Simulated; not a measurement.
# LiMg: energies, forces and stress near the listed structure, part 2 of 2

A set of self-consistent runs on LiMg under moves of single atoms, random distortions, further strains and shifts, distortions that keep the symmetry, other functionals, to map its energy surface near the listed cell.

DFT PBE, scalar-relativistic, plane waves, PAW. The steps go on from the part before.

## 6. Random moves and strain, cell strained

Against the listed cell: strain xx, yy, zz, yz, xz, xy = -1.3, -1.9, -2.3, -0.5, -0.4, +0.3 %; atoms moved by 0.15 Å root mean square, at most 0.15 Å.

input.yaml

```yaml
crystal:
  lattice:
    - [3.3695264783, 0.0099385987, -0.0139345301]
    - [0.0099385987, 3.3508104919, -0.0169058637]
    - [-0.0139345301, -0.0169058637, 3.3370125748]
  atoms:
    - { symbol: Li, position: [0.0202703929, 0.0120632701, -0.0370477079] }
    - { symbol: Mg, position: [0.4797296071, 0.4879367299, 0.5370477079] }
basis:
  ecutwfc: 420
kpoints:
  mp_grid: { grid: [12, 12, 12] }
hamiltonian:
  xc: pbe
scf:
  occupations: { method: gaussian, width: 0.1 }
output:
  forces: true
  stress: true
  eigenvalues: true
  populations: true
```

What it wrote, shortened:

```text
Warning: RAYON_NUM_THREADS=1 ignored (pool sized by the plan → 1); use --threads N
[...]
Pseudopotentials: kind: paw
Pseudopotential: Li, paw, valence charge 3, recommended cutoff 420 eV (normal), Li.paw
Pseudopotential: Mg, paw, valence charge 10, recommended cutoff 420 eV (normal), Mg.paw
Functional definition: PBE
[...]
Crystal: 2 atoms, lattice volume = 37.675 Å³
Basis set: ecut = 420 eV, 739 PW (Γ), exchange–correlation on 48×48×48 points (8 copies of the dense FFT grid, shifted against one another)
Bands: 11, of which v1, the nominal top of the filled ones, is band 7 counted from 1 (6 counted from 0)
Symmetry: 1 space group operations
Space group: P1 (ITA 1), of the structure as read, at distance tolerance 3.4e-5 Å
k-points: 868 of 1728 (time reversal used)
[...]
SCF iter   1: F=—  HF=-2128.497441 eV  |F-HF|=—  |Δ(HF+E_count)|=         —  Δρ=6.10e-4  dr2=1.48e-4  ethr=1.77e-3  ⟨swp⟩=5.1  Hψ=56655  notcnv=0
[...]
SCF iter   6: F=-2128.497299 eV  HF=-2128.497299 eV  |F-HF|=2.00e-11  |Δ(HF+E_count)|=   1.65e-9  Δρ=3.22e-7  dr2=3.93e-11  ethr=2.33e-11  ⟨swp⟩=2.6  Hψ=31797  notcnv=0
[...]
SCF converged after 6 iterations
Free energy (F): -2128.497299 eV
[...]
E sigma→0 (E₀):  -2128.495318 eV
Entropy (-TS):   -0.003961 eV (-1.981 meV/atom)
Fermi energy:    4.145945 eV
[...]
--- Forces (eV/Å), atoms counted from 1 ---
  atom   1  Li    -0.33867707    -0.19224234     0.57610121
  atom   2  Mg     0.33867426     0.19224081    -0.57609955
[...]
--- Stress (GPa, compression-positive) ---
        2.844238      -0.015930      -0.351047
       -0.015930       3.162870      -0.006038
       -0.351047      -0.006038       2.264744
  P = ⅓ Tr σ = 2.7573 GPa (27.573 kbar)
--- Band table (eV; the first three rows and the last of 868) ---
  k-point 0: bands = ["-71.6079", "-41.8813", "-38.3593", "-38.3567", "-38.3549", "-1.5997", "9.2981", "9.4261", "9.5864", "10.1338", "10.3036"]
[...]
--- Löwdin populations: 2 sites ---
  site symbol       q [e]
     0     Li      3.1230
     1     Mg      9.2841
  spilling = 0.045611 (of n_electrons = 13.000000)
```

Wall time 34 s (1 thread of an Arm CPU, shared host); peak memory 0.67 GiB.

By site:

```csv
atom,Löwdin electrons
Li1,3.12
Mg2,9.28
```

The Löwdin counts miss 0.59 of the 13 electrons, which the atomic orbitals do not span, so they are no charges.

## 7. A distortion of lower symmetry

Against the listed cell: strain xx, yy, zz, yz, xz, xy = -1.3, +0.2, -1.3, +0.1, -0.2, -0.1 %; atoms moved by 0.10 Å root mean square, at most 0.10 Å.

input.yaml

```yaml
crystal:
  lattice:
    - [3.3724295054, -0.0040642379, -0.0057035944]
    - [-0.0040642379, 3.4236593954, 0.0040642379]
    - [-0.0057035944, 0.0040642379, 3.3724295054]
  atoms:
    - { symbol: Li, position: [-0.0207039323, 0.0, -0.0207039323] }
    - { symbol: Mg, position: [0.5207039323, 0.5, 0.5207039323] }
basis:
  ecutwfc: 420
kpoints:
  mp_grid: { grid: [12, 12, 12] }
hamiltonian:
  xc: pbe
scf:
  occupations: { method: gaussian, width: 0.1 }
output:
  forces: true
  stress: true
  eigenvalues: true
```

What it wrote, shortened:

```text
Warning: RAYON_NUM_THREADS=1 ignored (pool sized by the plan → 1); use --threads N
[...]
[... 4 set-up lines as earlier in the session ...]
[...]
Crystal: 2 atoms, lattice volume = 38.938 Å³
Basis set: ecut = 420 eV, 747 PW (Γ), exchange–correlation on 48×48×48 points (8 copies of the dense FFT grid, shifted against one another)
Bands: 11, of which v1, the nominal top of the filled ones, is band 7 counted from 1 (6 counted from 0)
Symmetry: 2 space group operations
Space group: C2 (ITA 5), of the structure as read, at distance tolerance 3.4e-5 Å
k-points: 476 of 1728 (time reversal used)
[...]
SCF iter   1: F=—  HF=-2128.568101 eV  |F-HF|=—  |Δ(HF+E_count)|=         —  Δρ=5.53e-4  dr2=1.16e-4  ethr=1.77e-3  ⟨swp⟩=5.1  Hψ=31045  notcnv=0
[...]
SCF iter   6: F=-2128.567964 eV  HF=-2128.567964 eV  |F-HF|=3.06e-10  |Δ(HF+E_count)|=   9.22e-9  Δρ=1.10e-6  dr2=1.74e-10  ethr=8.64e-11  ⟨swp⟩=2.8  Hψ=17113  notcnv=0
[...]
SCF converged after 6 iterations
Free energy (F): -2128.567964 eV
[...]
E sigma→0 (E₀):  -2128.565935 eV
Entropy (-TS):   -0.004058 eV (-2.029 meV/atom)
Fermi energy:    3.943438 eV
[...]
--- Forces (eV/Å), atoms counted from 1 ---
  atom   1  Li     0.31323097    -0.00000000     0.31323097
  atom   2  Mg    -0.31323289     0.00000000    -0.31323289
[...]
--- Stress (GPa, compression-positive) ---
        1.309385       0.086413       0.465914
        0.086413       1.361579      -0.086413
        0.465914      -0.086413       1.309385
  P = ⅓ Tr σ = 1.3268 GPa (13.268 kbar)
--- Band table (eV; the first three rows and the last of 476) ---
  k-point 0: bands = ["-71.8678", "-42.1191", "-38.6188", "-38.6180", "-38.6154", "-1.7197", "8.8736", "9.2479", "9.2544", "9.8105", "10.0111"]
[...]
```

Run time: 14 s. Hardware: 1 thread of an Arm CPU, shared host; peak memory 0.5 GiB.

## 8. Functional and cell changed: r2SCAN

The change: strain xx, yy, zz, yz, xz, xy = +0.0, +0.0, +0.0, +0.0, +0.0, +0.0 %.

input.yaml

```yaml
crystal:
  lattice:
    - [3.4167945902, 0.0, 0.0]
    - [0.0, 3.4167945902, 0.0]
    - [0.0, 0.0, 3.4167945902]
  atoms:
    - { symbol: Li, position: [0.0, 0.0, 0.0] }
    - { symbol: Mg, position: [0.5, 0.5, 0.5] }
basis:
  ecutwfc: 500
kpoints:
  mp_grid: { grid: [12, 12, 12] }
hamiltonian:
  xc: r2scan
scf:
  occupations: { method: gaussian, width: 0.1 }
output:
  forces: true
  stress: true
  eigenvalues: true
```

What it wrote, shortened:

```text
Warning: RAYON_NUM_THREADS=1 ignored (pool sized by the plan → 1); use --threads N
[...]
[... 4 set-up lines as earlier in the session ...]
[...]
Crystal: 2 atoms, lattice volume = 39.889 Å³
Basis set: ecut = 500 eV, 1021 PW (Γ), exchange–correlation on 100×100×100 points (64 copies of the dense FFT grid, shifted against one another)
Bands: 11, of which v1, the nominal top of the filled ones, is band 7 counted from 1 (6 counted from 0)
[... 1 set-up line as earlier in the session ...]
Space group: Pm-3m (ITA 221), of the structure as read, at distance tolerance 3.4e-5 Å
k-points: 84 of 1728
[...]
SCF iter   1: F=—  HF=-2131.637338 eV  |F-HF|=—  |Δ(HF+E_count)|=         —  Δρ=6.04e-3  dr2=4.65e-3  dr2_τ=9.71e-4  ethr=1.77e-3  ⟨swp⟩=5.1  Hψ=5608  notcnv=0
[...]
SCF iter   6: F=-2131.644468 eV  HF=-2131.644468 eV  |F-HF|=2.27e-11  |Δ(HF+E_count)|=   3.55e-9  Δρ=3.10e-7  dr2=3.21e-11  dr2_τ=4.53e-12  ethr=1.80e-11  ⟨swp⟩=3.3  Hψ=3371  notcnv=0
[...]
SCF converged after 6 iterations
Free energy (F): -2131.644468 eV
[...]
E sigma→0 (E₀):  -2131.642953 eV
Entropy (-TS):   -0.003030 eV (-1.515 meV/atom)
Fermi energy:    3.772186 eV
[...]
--- Forces (eV/Å), atoms counted from 1 ---
  atom   1  Li    -0.00000000     0.00000000    -0.00000000
  atom   2  Mg     0.00000000     0.00000000    -0.00000000
[...]
--- Stress (GPa, compression-positive) ---
        0.347052       0.000000       0.000000
       -0.000000       0.347052       0.000000
        0.000000       0.000000       0.347052
  P = ⅓ Tr σ = 0.3471 GPa (3.471 kbar)
--- Band table (eV; the first three rows and the last of 84) ---
  k-point 0: bands = ["-75.0554", "-43.7906", "-40.1481", "-40.1481", "-40.1481", "-2.1973", "9.3556", "9.3556", "9.3556", "9.9944", "9.9944"]
[...]
```

Run time: 5.2 s. Hardware: 1 thread of an Arm CPU, shared host; peak memory 0.38 GiB.

## 9. A distortion that keeps the symmetry

Against the listed cell: strain xx, yy, zz, yz, xz, xy = +0.9, +0.9, +0.9, +0.0, +0.0, +0.0 %.

input.yaml

```yaml
crystal:
  lattice:
    - [3.4458590144, 0.0, 0.0]
    - [0.0, 3.4458590144, 0.0]
    - [0.0, 0.0, 3.4458590144]
  atoms:
    - { symbol: Li, position: [0.0, 0.0, 0.0] }
    - { symbol: Mg, position: [0.5, 0.5, 0.5] }
basis:
  ecutwfc: 420
kpoints:
  mp_grid: { grid: [12, 12, 12] }
hamiltonian:
  xc: pbe
scf:
  occupations: { method: gaussian, width: 0.1 }
output:
  forces: true
  stress: true
  eigenvalues: true
  populations: true
```

What it wrote, shortened:

```text
Warning: RAYON_NUM_THREADS=1 ignored (pool sized by the plan → 1); use --threads N
[...]
[... 4 set-up lines as earlier in the session ...]
[...]
Crystal: 2 atoms, lattice volume = 40.916 Å³
Basis set: ecut = 420 eV, 799 PW (Γ), exchange–correlation on 48×48×48 points (8 copies of the dense FFT grid, shifted against one another)
Bands: 11, of which v1, the nominal top of the filled ones, is band 7 counted from 1 (6 counted from 0)
[... 2 set-up lines as earlier in the session ...]
k-points: 84 of 1728
[...]
SCF iter   1: F=—  HF=-2128.616042 eV  |F-HF|=—  |Δ(HF+E_count)|=         —  Δρ=5.11e-4  dr2=7.94e-5  ethr=1.77e-3  ⟨swp⟩=5.1  Hψ=5477  notcnv=0
[...]
SCF iter   6: F=-2128.615883 eV  HF=-2128.615883 eV  |F-HF|=5.96e-11  |Δ(HF+E_count)|=  3.72e-10  Δρ=4.56e-7  dr2=2.55e-11  ethr=2.42e-12  ⟨swp⟩=2.1  Hψ=3038  notcnv=0
[...]
SCF converged after 6 iterations
Free energy (F): -2128.615883 eV
[...]
E sigma→0 (E₀):  -2128.614099 eV
Entropy (-TS):   -0.003569 eV (-1.785 meV/atom)
Fermi energy:    3.648073 eV
[...]
--- Forces (eV/Å), atoms counted from 1 ---
  atom   1  Li    -0.00000000    -0.00000000    -0.00000000
  atom   2  Mg     0.00000000    -0.00000000    -0.00000000
[...]
--- Stress (GPa, compression-positive) ---
       -0.307569      -0.000000       0.000000
        0.000000      -0.307569       0.000000
        0.000000      -0.000000      -0.307569
  P = ⅓ Tr σ = -0.3076 GPa (-3.076 kbar)
--- Band table (eV; the first three rows and the last of 84) ---
  k-point 0: bands = ["-72.2528", "-42.4874", "-39.0032", "-39.0032", "-39.0032", "-1.8871", "8.6566", "8.6566", "8.6566", "9.4817", "9.4817"]
[...]
--- Löwdin populations: 2 sites ---
  site symbol       q [e]
     0     Li      3.1225
     1     Mg      9.2857
  spilling = 0.045519 (of n_electrons = 13.000000)
```

It took 2.3 s on 1 thread of an Arm CPU, shared host; peak memory 0.3 GiB.

Site by site:

```csv
atom,Löwdin electrons
Li1,3.12
Mg2,9.29
```

The Löwdin counts miss 0.59 of the 13 electrons, which the atomic orbitals do not span, so they are no charges.

## 10. Summary of results

The summary covers parts 1 to 2.

| step | case | energy (meV/atom) | pressure (GPa) | largest force (eV/Å) | gap on the mesh (eV) |
| --- | --- | --- | --- | --- | --- |
| 2 | a distortion that keeps the symmetry | +0.0 | 3.4 | 0.00 | 0.00 |
| 3 | a change within a subgroup | +34.9 | -0.9 | 0.00 | 0.00 |
| 4 | one atom moved | -20.6* | 0.4 | 0.18 | 0.00 |
| 5 | functional and cell changed: r2SCAN | n/a | -2.0 | 0.00 | 0.00 |
| 6 | random moves and strain, cell strained | +39.2 | 2.8 | 0.70 | 0.00 |
| 7 | a distortion of lower symmetry | +3.8 | 1.3 | 0.44 | 0.00 |
| 8 | functional and cell changed: r2SCAN | n/a | 0.3 | 0.00 | 0.00 |
| 9 | a distortion that keeps the symmetry | -20.2 | -0.3 | 0.00 | 0.00 |

Energies are counted from step 2, with the smearing taken to zero; a star marks another k mesh, which can shift energies by itself, so starred rows don't rank against the others. Other atoms or functionals have another zero of energy (n/a). A gap of 0.00 means none on the mesh at this level.

Among the distorted cells of the listed formula and level the largest force, 0.70 eV/Å, comes in step 6, shared by 2 atoms. The pressure is 3.4 GPa in the smallest cell and -0.9 GPa in the largest; between them shape and moved atoms count too. The distorted cells of the listed formula and level show no gap on the mesh.
